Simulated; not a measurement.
# CrSBr: levels of theory

Aim: for CrSBr, compare levels of theory; the runs are relaxing the atoms and single point.

Method: DFT PBE+D3(BJ), scalar-relativistic, plane waves, PAW, and further levels as typed in the inputs.

**Measured values to compare with.**

Q: What is the crystal structure?
A: Bulk CrSBr is an orthorhombic layered crystal. Neutron powder diffraction on ground crystals at 160 K, in the paramagnetic state, gives a = 3.5066 ± 0.0001 Å, b = 4.7485 ± 0.0001 Å and c = 7.9341 ± 0.0002 Å [2]. The space group is printed there as Pmnm [2], but with the layers stacked along c these axes match the standard setting, Pmmn. Single-crystal X-ray diffraction at 100 K gives a layer repeat of 0.791 nm [5], shorter in the sense expected from cooling. Thermal and zero-point expansion should leave the measured c somewhat longer than a static value.

Q: How is it magnetically ordered?
A: At 1.8 K, neutron diffraction finds ferromagnetic layers stacked antiferromagnetically along c (A-type), with moments along b of 3.09 ± 0.01 μB per Cr [2]. A sharp specific-heat peak marks the antiferromagnetic transition at 132 K in zero field [4]. Antiferromagnetic resonance on a bulk crystal at 5 K, fitted with one common set of parameters, gives an interlayer exchange field of 0.395 ± 0.002 T. The anisotropy fields are 0.383 ± 0.007 T for the intermediate in-plane axis and 1.30 ± 0.02 T for the hard out-of-plane axis [3].

Q: How large is the gap?
A: The optical and electronic gaps differ widely. Photoreflectance and absorption on bulk crystals both place the lowest transition, E₁, at 1.20 eV at room temperature [7]. It rises by more than a tenth of an eV on cooling towards the magnetic transition [7]. Photoemission at 192 K, on a cleaved crystal n-doped as grown, puts the valence band maximum at Γ, 1.84 eV below the Fermi level. As the conduction band is not seen, the source takes this as a lower bound on the electronic gap [6]. That bound is above the rough 1.5 eV usually quoted from tunnelling spectroscopy. Combined with optical data, it implies an exciton binding energy above 480 meV, though the source cautions that the two probes reach different final states [6]. A quasiparticle gap computed without excitons should therefore lie well above the optical value.

Q: Which phonons are seen?
A: Raman scattering on bulk crystals (633 nm) gives A₁g modes at 121.37 ± 0.02, 254.25 ± 0.01 and 346.18 ± 0.01 cm⁻¹ at 5 K [1]. At room temperature the first and third lie slightly lower, at 117 and 345 cm⁻¹ [1]. The B₂g modes, seen with the crystal tilted, are at 92, 194 and 301 cm⁻¹ at room temperature, and are tabulated at 95.04 ± 0.01, 199.20 ± 0.04 and 304.83 ± 0.26 cm⁻¹ [1]. A line at 57.42 ± 0.03 cm⁻¹ is assigned to a B₃g mode from the Z point, folded to Γ in the antiferromagnetic phase [1].

Q: What does the low-temperature specific heat add?
A: A fit between 6 and 24 K yields a Debye temperature of 245 K [4]. Any magnetic contribution was not separated from the phonon terms, so this is an estimate.

Sources

[1] "Raman scattering signatures of the strong spin-phonon coupling in the bulk magnetic van der Waals material CrSBr" (2022, arXiv:2211.12939)
[2] "Dynamic Magnetic Crossover at the Origin of the Hidden-Order in van der Waals Antiferromagnet CrSBr" (2022, arXiv:2203.11785)
[3] "Anisotropic Gigahertz Antiferromagnetic Resonances of the Easy-Axis van der Waals Antiferromagnet CrSBr" (2022, arXiv:2206.01286)
[4] "A three-stage magnetic phase transition revealed in ultrahigh-quality van der Waals magnet CrSBr" (2022, arXiv:2203.09582)
[5] "Magnetic Order and Symmetry in the 2D Semiconductor CrSBr" (2020, arXiv:2007.10715)
[6] "Large Exciton Binding Energy in the Bulk van der Waals Magnet CrSBr" (2024, arXiv:2403.13897)
[7] "Optical markers of magnetic phase transition in CrSBr" (2023, arXiv:2303.17926)

Compared below:

“Optical markers of magnetic phase transition in CrSBr”, 2023, arxiv:2303.17926 reports, for a bulk crystal of CrSBr at 300 K: band gap 1.2 eV (direct).

The results are compared with them further down.

### 1 The system as given

It takes space group Pmmn (No. 59, orthorhombic). Conventional cell: a = 3.500 Å, b = 4.750 Å, c = 7.940 Å, α = 90.00°, β = 90.00°, γ = 90.00°. Around Cr (site symmetry mm2) lie 4 S at 2.32 to 2.41 Å and 2 Br at 2.43 Å. Around S (site symmetry mm2) lie 4 Cr at 2.32 to 2.41 Å. Around Br (site symmetry mm2) lie 2 Cr at 2.43 Å.

As a file:

```cif
data_structure
_symmetry_space_group_name_H-M 'Pmmn:1'
_symmetry_Int_Tables_number 59
_cell_length_a 3.5000
_cell_length_b 4.7500
_cell_length_c 7.9400
_cell_angle_alpha 90.000
_cell_angle_beta 90.000
_cell_angle_gamma 90.000
_cell_volume 132.00
loop_
_atom_site_label
_atom_site_type_symbol
_atom_site_symmetry_multiplicity
_atom_site_Wyckoff_symbol
_atom_site_fract_x
_atom_site_fract_y
_atom_site_fract_z
_atom_site_occupancy
Cr1 Cr 2 b 0.50000 0.00000 0.87874 1
S1 S 2 a 0.50000 0.50000 0.92950 1
Br1 Br 2 a 0.00000 0.00000 0.66596 1
```

### 2 Relaxing the atoms: CrSBr, moments ++

Contents of input.yaml:

```yaml
crystal:
  lattice:
    - [3.5, 0.0, 0.0]
    - [0.0, 4.75, 0.0]
    - [0.0, 0.0, 7.94]
  atoms:
    - { symbol: Cr, position: [0.5, 0.0, 0.8787434], spin: 3.0 }
    - { symbol: Cr, position: [0.0, 0.5, 0.1212566], spin: 3.0 }
    - { symbol: S, position: [0.5, 0.5, 0.92950143] }
    - { symbol: S, position: [0.0, 0.0, 0.07049857] }
    - { symbol: Br, position: [0.0, 0.0, 0.66595786] }
    - { symbol: Br, position: [0.5, 0.5, 0.33404214] }
magnetization:
  spin_polarized: true
scf:
  occupations: { method: fermi_dirac, width: 0.05 }
  n_extra_bands: 10
output:
  forces: true
  stress: true
  populations: true
  write_density: true
  write_potential: true
  elf: true
  volumetric_format: npy
kpoints:
  mp_grid: { grid: [8, 6, 4] }
hamiltonian:
  xc: pbe
  dispersion: d3bj
relax:
  f_tol: 0.01
  max_steps: 100
```

On the command line:

```
> dft run input.yaml --threads 8 --pin off --max-ram 24576MiB --backend cpu --events-out ev --progress --plain --runs-dir out
```

The program printed:

```text
[... 1 line left out ...]
Warning: RAYON_NUM_THREADS=8 ignored (pool sized by the plan → 8); use --threads N
scf.n_extra_bands = 10 over 27 filled bands (N_el = 54.0): the run solves 37 bands
Engine: dft, x86_64-unknown-linux-gnu
Pseudopotentials: kind: paw
Pseudopotential: Cr, paw, valence charge 14, recommended cutoff 420 eV (normal), Cr.paw
Pseudopotential: S, paw, valence charge 6, recommended cutoff 420 eV (normal), S.paw
Pseudopotential: Br, paw, valence charge 7, recommended cutoff 420 eV (normal), Br.paw
Functional definition: PBE
  parameter kappa = 0.804
  parameter beta = 0.06672455060314922
  exchange = pbe_x(kappa = kappa, mu = beta*pi^2/3)
  correlation = pbe_c(beta = beta)
Crystal: 6 atoms, lattice volume = 132.002 Å³
Basis set: ecut = 420 eV, 2579 PW (Γ), exchange–correlation on 48×64×108 points (8 copies of the dense FFT grid, shifted against one another)
Bands: 37, of which v1, the nominal top of the filled ones, is band 27 counted from 1 (26 counted from 0)
Symmetry: 8 space group operations
Space group: Pmmn (ITA 59), of the structure as read, at distance tolerance 5.1e-5 Å
Magnetic group: BNS 59.405 (UNI 503), of the structure as read, at distance tolerance 5.1e-5 Å
k-points: 60 of 192
Non-local potential: Cr, projectors of the file, l = 0: 3, l = 1: 2, l = 2: 3, l = 3: 1
Non-local potential: S, projectors of the file, l = 0: 2, l = 1: 2, l = 2: 2
Non-local potential: Br, projectors of the file, l = 0: 2, l = 1: 2, l = 2: 2
PAW form: soft (Blöchl's): semilocal exchange-correlation on the pseudo side does not see the compensation charge
PAW one-centre angular grid: Cr, 590 points (default); XC on 64 Gauss nodes
PAW one-centre angular grid: S, 110 points (default); XC on 64 Gauss nodes
PAW one-centre angular grid: Br, 110 points (default); XC on 64 Gauss nodes
Initial density: superposition of atomic densities (chi_scale 0.1, normalization cell, long waves kept (reshape's long-wave potential 0.75 eV rms))
Starting moments: Σ|m| = 6 μB on 2 of 6 sites
Initial wavefunctions: pseudopotential atomic-orbital guess
Functional: x = pbe(κ = 0.804, μ = 0.2195149727645171), c = pbe(β = 0.06672455060314922)
SCF iter   1: F=—  HF=-14138.402610 eV  |F-HF|=—  |Δ(HF+E_count)|=         —  Δρ=4.31e-2 (↑4.31e-2 ↓3.58e-2)  dr2=4.35e1  dr2_m=2.67e-1  M=5.643 μB ∫|m|=6.047 μB  β_m=0.30  ethr=3.10e-3  ⟨swp⟩=10.0  Hψ=23118  notcnv=0
Mixer restart at iter 1: flushing history
preconditioner: auto → Kerker (q_TF=auto, 2.351 Å⁻¹)  [metal: Δε(μ)=0.013 eV  Ē_g=8.560 eV  σ=0.050 eV  W_gap=0.06  n_scr=24 (ndim 8)  ℏωp=19.9 eV  f_vac=0.069  D(μ)=4.26/eV (n_scr^D=38)]
spin=Collinear: Kerker preconditioning applied to the charge; magnetization (m = ρ↑ − ρ↓) channel mixes plain (no charge-response kernel on spin).
SCF iter   2: F=—  HF=-14135.581856 eV  |F-HF|=—  |Δ(HF+E_count)|=    2.82e0  Δρ=2.62e-2 (↑2.62e-2 ↓2.57e-2)  dr2=2.01e1  dr2_m=1.90e-1  M=5.953 μB ∫|m|=6.229 μB  β_m=0.54  ethr=3.10e-3  ⟨swp⟩=2.7  Hψ=7497  notcnv=0  defer=218
SCF iter   3: F=—  HF=-14132.986300 eV  |F-HF|=—  |Δ(HF+E_count)|=    2.60e0  Δρ=1.42e-2 (↑1.42e-2 ↓8.65e-3)  dr2=3.51e0  dr2_m=5.41e-2  M=6.000 μB ∫|m|=6.413 μB  β_m=0.55  ethr=3.10e-3  ⟨swp⟩=4.1  Hψ=9530  notcnv=0  defer=229
SCF iter   4: F=—  HF=-14132.444248 eV  |F-HF|=—  |Δ(HF+E_count)|=   5.42e-1  Δρ=6.14e-3 (↑5.50e-3 ↓6.14e-3)  dr2=1.01e0  dr2_m=3.42e-3  M=6.000 μB ∫|m|=6.455 μB  β_m=0.68  ethr=3.10e-3  ⟨swp⟩=2.3  Hψ=6479  notcnv=0  defer=295
SCF iter   5: F=—  HF=-14132.243288 eV  |F-HF|=—  |Δ(HF+E_count)|=   2.01e-1  Δρ=3.44e-3 (↑3.44e-3 ↓3.36e-3)  dr2=2.10e-1  dr2_m=1.82e-3  M=6.000 μB ∫|m|=6.492 μB  β_m=0.84  ethr=1.87e-3  ⟨swp⟩=3.0  Hψ=6804  notcnv=0  defer=295
SCF iter   6: F=—  HF=-14132.229274 eV  |F-HF|=—  |Δ(HF+E_count)|=         —  Δρ=1.57e-3 (↑1.28e-3 ↓1.57e-3)  dr2=2.63e-2  dr2_m=2.40e-4  M=6.000 μB ∫|m|=6.497 μB  β_m=0.84  ethr=3.90e-4  ⟨swp⟩=2.4  Hψ=7555  notcnv=0  defer=298
Mixer restart at iter 6: flushing history
SCF iter   7: F=—  HF=-14132.237911 eV  |F-HF|=—  |Δ(HF+E_count)|=   8.64e-3  Δρ=1.25e-3 (↑1.25e-3 ↓6.89e-4)  dr2=1.24e-2  dr2_m=2.88e-4  M=6.000 μB ∫|m|=6.486 μB  β_m=0.92  ethr=4.86e-5  ⟨swp⟩=2.4  Hψ=7494  notcnv=0  defer=298
SCF iter   8: F=—  HF=-14132.241149 eV  |F-HF|=—  |Δ(HF+E_count)|=   3.24e-3  Δρ=9.22e-4 (↑9.22e-4 ↓4.87e-4)  dr2=8.81e-3  dr2_m=1.12e-4  M=6.000 μB ∫|m|=6.493 μB  β_m=0.90  ethr=2.30e-5  ⟨swp⟩=2.5  Hψ=7715  notcnv=0  defer=298
SCF iter   9: F=—  HF=-14132.242442 eV  |F-HF|=—  |Δ(HF+E_count)|=   1.29e-3  Δρ=2.69e-4 (↑2.23e-4 ↓2.69e-4)  dr2=1.53e-3  dr2_m=5.74e-6  M=6.000 μB ∫|m|=6.489 μB  β_m=0.95  ethr=1.63e-5  ⟨swp⟩=2.0  Hψ=6891  notcnv=0  defer=298
SCF iter  10: F=—  HF=-14132.242315 eV  |F-HF|=—  |Δ(HF+E_count)|=   1.27e-4  Δρ=1.98e-4 (↑1.98e-4 ↓1.11e-4)  dr2=1.90e-4  dr2_m=3.07e-6  M=6.000 μB ∫|m|=6.491 μB  β_m=0.98  ethr=2.83e-6  ⟨swp⟩=2.0  Hψ=6270  notcnv=0  defer=298
SCF iter  11: F=—  HF=-14132.242345 eV  |F-HF|=—  |Δ(HF+E_count)|=   2.99e-5  Δρ=4.40e-5 (↑4.40e-5 ↓3.84e-5)  dr2=1.56e-5  dr2_m=5.95e-8  M=6.000 μB ∫|m|=6.491 μB  β_m=0.99  ethr=3.52e-7  ⟨swp⟩=2.3  Hψ=6190  notcnv=0  defer=298
SCF iter  12: F=—  HF=-14132.242348 eV  |F-HF|=—  |Δ(HF+E_count)|=   3.55e-6  Δρ=3.79e-5 (↑3.79e-5 ↓2.09e-5)  dr2=4.09e-6  dr2_m=1.12e-7  M=6.000 μB ∫|m|=6.490 μB  β_m=0.99  ethr=2.89e-8  ⟨swp⟩=2.1  Hψ=7369  notcnv=0  defer=298
SCF iter  13: F=—  HF=-14132.242349 eV  |F-HF|=—  |Δ(HF+E_count)|=   1.06e-6  Δρ=1.22e-5 (↑1.22e-5 ↓8.98e-6)  dr2=5.80e-7  dr2_m=4.84e-9  M=6.000 μB ∫|m|=6.490 μB  β_m=1.00  ethr=7.57e-9  ⟨swp⟩=2.3  Hψ=6757  notcnv=0  defer=298
SCF iter  14: F=-14132.242350 eV  HF=-14132.242350 eV  |F-HF|=1.26e-8  |Δ(HF+E_count)|=   9.84e-8  Δρ=1.30e-6 (↑1.26e-6 ↓1.30e-6)  dr2=1.19e-8  dr2_m=5.31e-11  M=6.000 μB ∫|m|=6.490 μB  ethr=1.07e-9  ⟨swp⟩=7.4  Hψ=30480  notcnv=0
WARN: dispersion: an atom stands within reach of a switch of its C6 between two reference coordination numbers of its element: through that C6 alone, e_disp changes by 0.025 eV or more while the distances to its neighbours run over a stretch of 0.05 Å that contains this geometry (sites counted from 0 in the run's list of atoms or, in a supercell that it derives, in that cell's: here a list of 6) — site 0 (Cr): coordination number 6.233 (about 6.07 to 6.40 with every neighbour 0.05 Å farther or nearer), switch near 6.223 between the references 10.619 (weight 0.67) and 1.827 (weight 0.33), e_disp changing by some 0.20 eV; site 1 (Cr): coordination number 6.233 (about 6.07 to 6.40 with every neighbour 0.05 Å farther or nearer), switch near 6.223 between the references 10.619 (weight 0.67) and 1.827 (weight 0.33), e_disp changing by some 0.20 eV; some 0.40 eV in sum. This is how the published method behaves, and the energy and the forces stay consistent. Where you compare this geometry's total energy with another's, compare their components.e_disp too, and, where the geometries are yours to choose, keep both on one side of the switch, which a site's coordination number tells: a relaxation that ends in reach of it can search the other side under relax.adjacent_minimum: search, except where no move that the cell, the constraints and the symmetry allow carries the atom there
SCF 1 converged in 14 iterations: F = -14132.242350 eV  dr2 = 1.19e-8
relax step   1: F+E_penalty+E_count = -14132.24234954 eV  Δ(F+E_penalty+E_count) = +0.000e0 eV  max|allowed force component| = 3.587e0 eV/Å  Δτ_max = 0.0000 Å  (14 SCF iters, dr2 threshold 2.50e-6 eV, accepted)
[... 14 lines left out ...]
relax step   2: F+E_penalty+E_count = -14132.51144640 eV  Δ(F+E_penalty+E_count) = -2.691e-1 eV  max|allowed force component| = 1.457e0 eV/Å  Δτ_max = 0.1952 Å  (7 SCF iters, dr2 threshold 1.00e-4 eV, accepted)
[... 21 lines left out ...]
relax step   4: F+E_penalty+E_count = -14132.67460682 eV  Δ(F+E_penalty+E_count) = -7.988e-2 eV  max|allowed force component| = 1.435e-1 eV/Å  Δτ_max = 0.0853 Å  (6 SCF iters, dr2 threshold 1.00e-4 eV, accepted)
[... 20 lines left out ...]
relax step   6: F+E_penalty+E_count = -14132.67712474 eV  Δ(F+E_penalty+E_count) = -6.577e-4 eV  max|allowed force component| = 1.019e-2 eV/Å  Δτ_max = 0.0114 Å  (6 SCF iters, dr2 threshold 3.76e-7 eV, accepted)
[... 10 lines left out ...]
relax step   7: F+E_penalty+E_count = -14132.67716847 eV  Δ(F+E_penalty+E_count) = -4.373e-5 eV  max|allowed force component| = 1.291e-3 eV/Å  Δτ_max = 0.0025 Å  (6 SCF iters, accepted)
NSCF: frozen V_eff on 60 k-points
[... 1 line left out ...]
SCF converged after 6 iterations
Magnetization: 6.0000 μB (30.0000 up, 24.0000 down)
Absolute magnetization: 6.5845 μB (∫|ρ↑−ρ↓|, with the PAW one-centre terms)
Spin contamination: 0.1110 ħ² per cell (⟨S²⟩ above its minimum at these occupations)
Per-site moments (μB) at R_I (Å): [(2.680739365749859, 0.9780633707855495), (2.680739365749859, 0.9780633707855496), (-0.0876206318702165, 0.9780633707855496), (-0.08762063187021665, 0.9780633707855495), (0.01434011461301712, 1.0313632274631752), (0.014340114613017117, 1.031363227463175)]
Free energy (F): -14132.677168 eV
Harris-Foulkes:  -14132.677168 eV  (|F-HF|=3.56e-9)
Internal energy: -14132.676512 eV  (E = F + TS)
E sigma→0 (E₀):  -14132.676840 eV
Entropy (-TS):   -0.000656 eV (-0.109 meV/atom)
Fermi energy:    6.644544 eV
--- Per-component energies (eV) ---
  E_band       = -643.588064
  E_kinetic    = 1163.953539
  E_local      = -6261.032804  (includes V_loc(G=0)·N_el)
  E_nonlocal   = 361.142729
  E_hartree    = 2672.248414
  E_xc         = -1000.456689
  E_vxc        = -735.449291  (∫ρ·V_xc dr)
  E_paw        = -8088.308102  (= ΣΔE_a)
  E_vpaw       = -516.695038  (= ΣTr[D̂ρ^β])
  E_aug_tail   = 0.000745  (compensation charges beyond the density's cutoff)
  E_ewald      = -2978.074215
  E_disp       = -2.150129  (pairwise vdW)
  E_smearing   = -0.000656  (= −TS)
  E_closure    = -0.000000  (closes the sum)
  Σ components = -14132.677168   (vs F -14132.677168, Δ=0.00e0)
--- Forces (eV/Å), atoms counted from 1 ---
  atom   1  Cr     0.00000000     0.00000000     0.00084211
  atom   2  Cr     0.00000000     0.00000000    -0.00084211
  atom   3  S      0.00000000     0.00000000     0.00087805
  atom   4  S      0.00000000     0.00000000    -0.00087805
  atom   5  Br     0.00000000     0.00000000     0.00129123
  atom   6  Br     0.00000000     0.00000000    -0.00129123
  max |Σ_I F_I| component: 0.00e0 eV/Å
--- Stress (GPa, compression-positive) ---
       -0.075728       0.000000       0.000000
        0.000000      -1.901133       0.000000
        0.000000       0.000000      -0.235060
  P = ⅓ Tr σ = -0.7373 GPa (-7.373 kbar)
--- Band table (eV; the first three rows and the last of 120) ---
[... 4 lines left out ...]
--- Relaxed structure (7 steps of the walk, 7 accepted, 0 SCFs on fresh bases) ---
  F+E_penalty+E_count = -14132.67716847 eV   max|allowed force component| = 1.291e-3 eV/Å
  atoms:
    - { symbol: Cr, position: [0.5000000000000001, -2.639706612372856e-38, 0.8730380868443771] }
    - { symbol: Cr, position: [3.080914717583748e-36, 0.5, 0.12696191315562286] }
    - { symbol: S, position: [0.5000000000000001, 0.5, 0.9254726823066903] }
    - { symbol: S, position: [1.7912294869672952e-36, -2.639706612372856e-38, 0.07452731769330953] }
    - { symbol: Br, position: [-1.1535517896069385e-35, 1.3198533061864282e-37, 0.6481336219961501] }
    - { symbol: Br, position: [0.5000000000000001, 0.5, 0.3518663780038498] }
--- Löwdin populations: 6 sites ---
  site symbol       q [e]    m [muB]
     0     Cr     13.3084     3.0447
     1     Cr     13.3084     3.0447
     2      S      6.3295    -0.1331
     3      S      6.3295    -0.1331
     4     Br      7.2035     0.0430
     5     Br      7.2035     0.0430
  spilling = 0.005873 (of n_electrons = 54.000000)
```

It took 30 s on 8 threads of AMD EPYC 7R43 (Zen 3), shared host; peak memory 0.92 GiB.

Step by step:

```
step  E - E(step 1) (eV/cell)  largest force component (eV/Å)
   1                   0.0000                          3.5867
   2                  -0.2691                          1.4568
   3                  -0.3524                          0.9916
   4                  -0.4323                          0.1435
   5                  -0.4341                          0.0776
   6                  -0.4348                          0.0102
   7                  -0.4348                          0.0013
```

Step 1 is the start.

By site:

```
atom  moment in the atom's sphere (μB)  Löwdin electrons
 Cr1                              2.68             13.31
 Cr2                              2.68             13.31
  S3                             -0.09              6.33
  S4                             -0.09              6.33
 Br5                              0.01              7.20
 Br6                              0.01              7.20
```

The Löwdin counts miss 0.32 of the 54 electrons, which the atomic orbitals do not span, so they are no charges.

Density in a lattice plane of the grid's cell (edges 3.50 and 7.94 Å, at 0.000 of the third edge), which holds Cr and S and Br.

Values in e/Å³, 12 rows by 6 columns:
```
 0.30  0.32  2.23 12.41  2.23  0.32
 0.20  0.24  2.44 13.67  2.44  0.24
 0.96  0.72  0.35  0.37  0.35  0.72
 0.20  1.17  0.36  0.11  0.36  1.17
 1.04  0.98  0.21  0.05  0.21  0.98
 0.30  0.18  0.05  0.02  0.05  0.18
 0.03  0.02  0.01  0.01  0.01  0.02
 0.01  0.01  0.01  0.01  0.01  0.01
 0.12  0.07  0.03  0.01  0.03  0.07
 0.93  0.55  0.12  0.04  0.12  0.55
 0.10  1.11  0.31  0.10  0.31  1.11
 1.15  0.97  0.40  0.34  0.40  0.97
```
Columns run along the first of these edges and rows up along the second, over one cell in 6 and 12 even steps from the bottom left corner. Atoms in the plane (fractional): Cr at (0.50, 0.87), S at (0.00, 0.07), Br at (1.00, 0.65).

ELF in the same plane.

Ten even steps from ' ' (0.00) to '@' (0.94):
```
%%%%++..--**--..++%%
----..==%%@@%%==..--
......==%%@@%%==....
****--..==##==..--**
%%%%%%==......==%%%%
..++@@%%--..--%%@@++
    ##%%==  ==%%##  
..==%%%%--  --%%%%==
@@@@%%**..  ..**%%@@
%%%%##--      --##%%
++==..          ..==
                    
                    
..                  
**++--          --++
@@%%##==      ==##%%
%%%%%%**::  ::**%%%%
  ==%%##--  --##%%==
  ==@@%%==..==%%@@==
##@@@@**......**@@@@
```
Columns run along the first of these edges and rows up along the second, over one cell in 10 and 20 even steps from the bottom left corner. Atoms in the plane (fractional): Cr at (0.50, 0.87), S at (0.00, 0.07), Br at (1.00, 0.65).

Both are smooth fields of the valence electrons: close to the nuclei they are not physical.

Spin density (up less down) in a lattice plane of the grid's cell (edges 3.50 and 7.94 Å, at 0.000 of the third edge), which holds Cr and S and Br.

Ten even steps from ' ' (-0.04 e/Å³) to '@' (3.82 e/Å³):
```
          ::        
      ..==@@==..    
      ..++@@++..    
          ::        
                    
                    
                    
                    
                    
                    
                    
                    
                    
                    
                    
                    
                    
                    
                    
                    
```
Columns run along the first of these edges and rows up along the second, over one cell in 10 and 20 even steps from the bottom left corner. Atoms in the plane (fractional): Cr at (0.50, 0.87), S at (0.00, 0.07), Br at (1.00, 0.65).

Maxima of ELF outside the ion cores: 0.91 beside Br, off the lines to its neighbours, 0.9 Å from Br; 0.91 beside S, off the lines to its neighbours, 0.8 Å from S; 0.90 on the S–Cr line, 0.8 Å from S.

(Continued in part 2 of 2.)
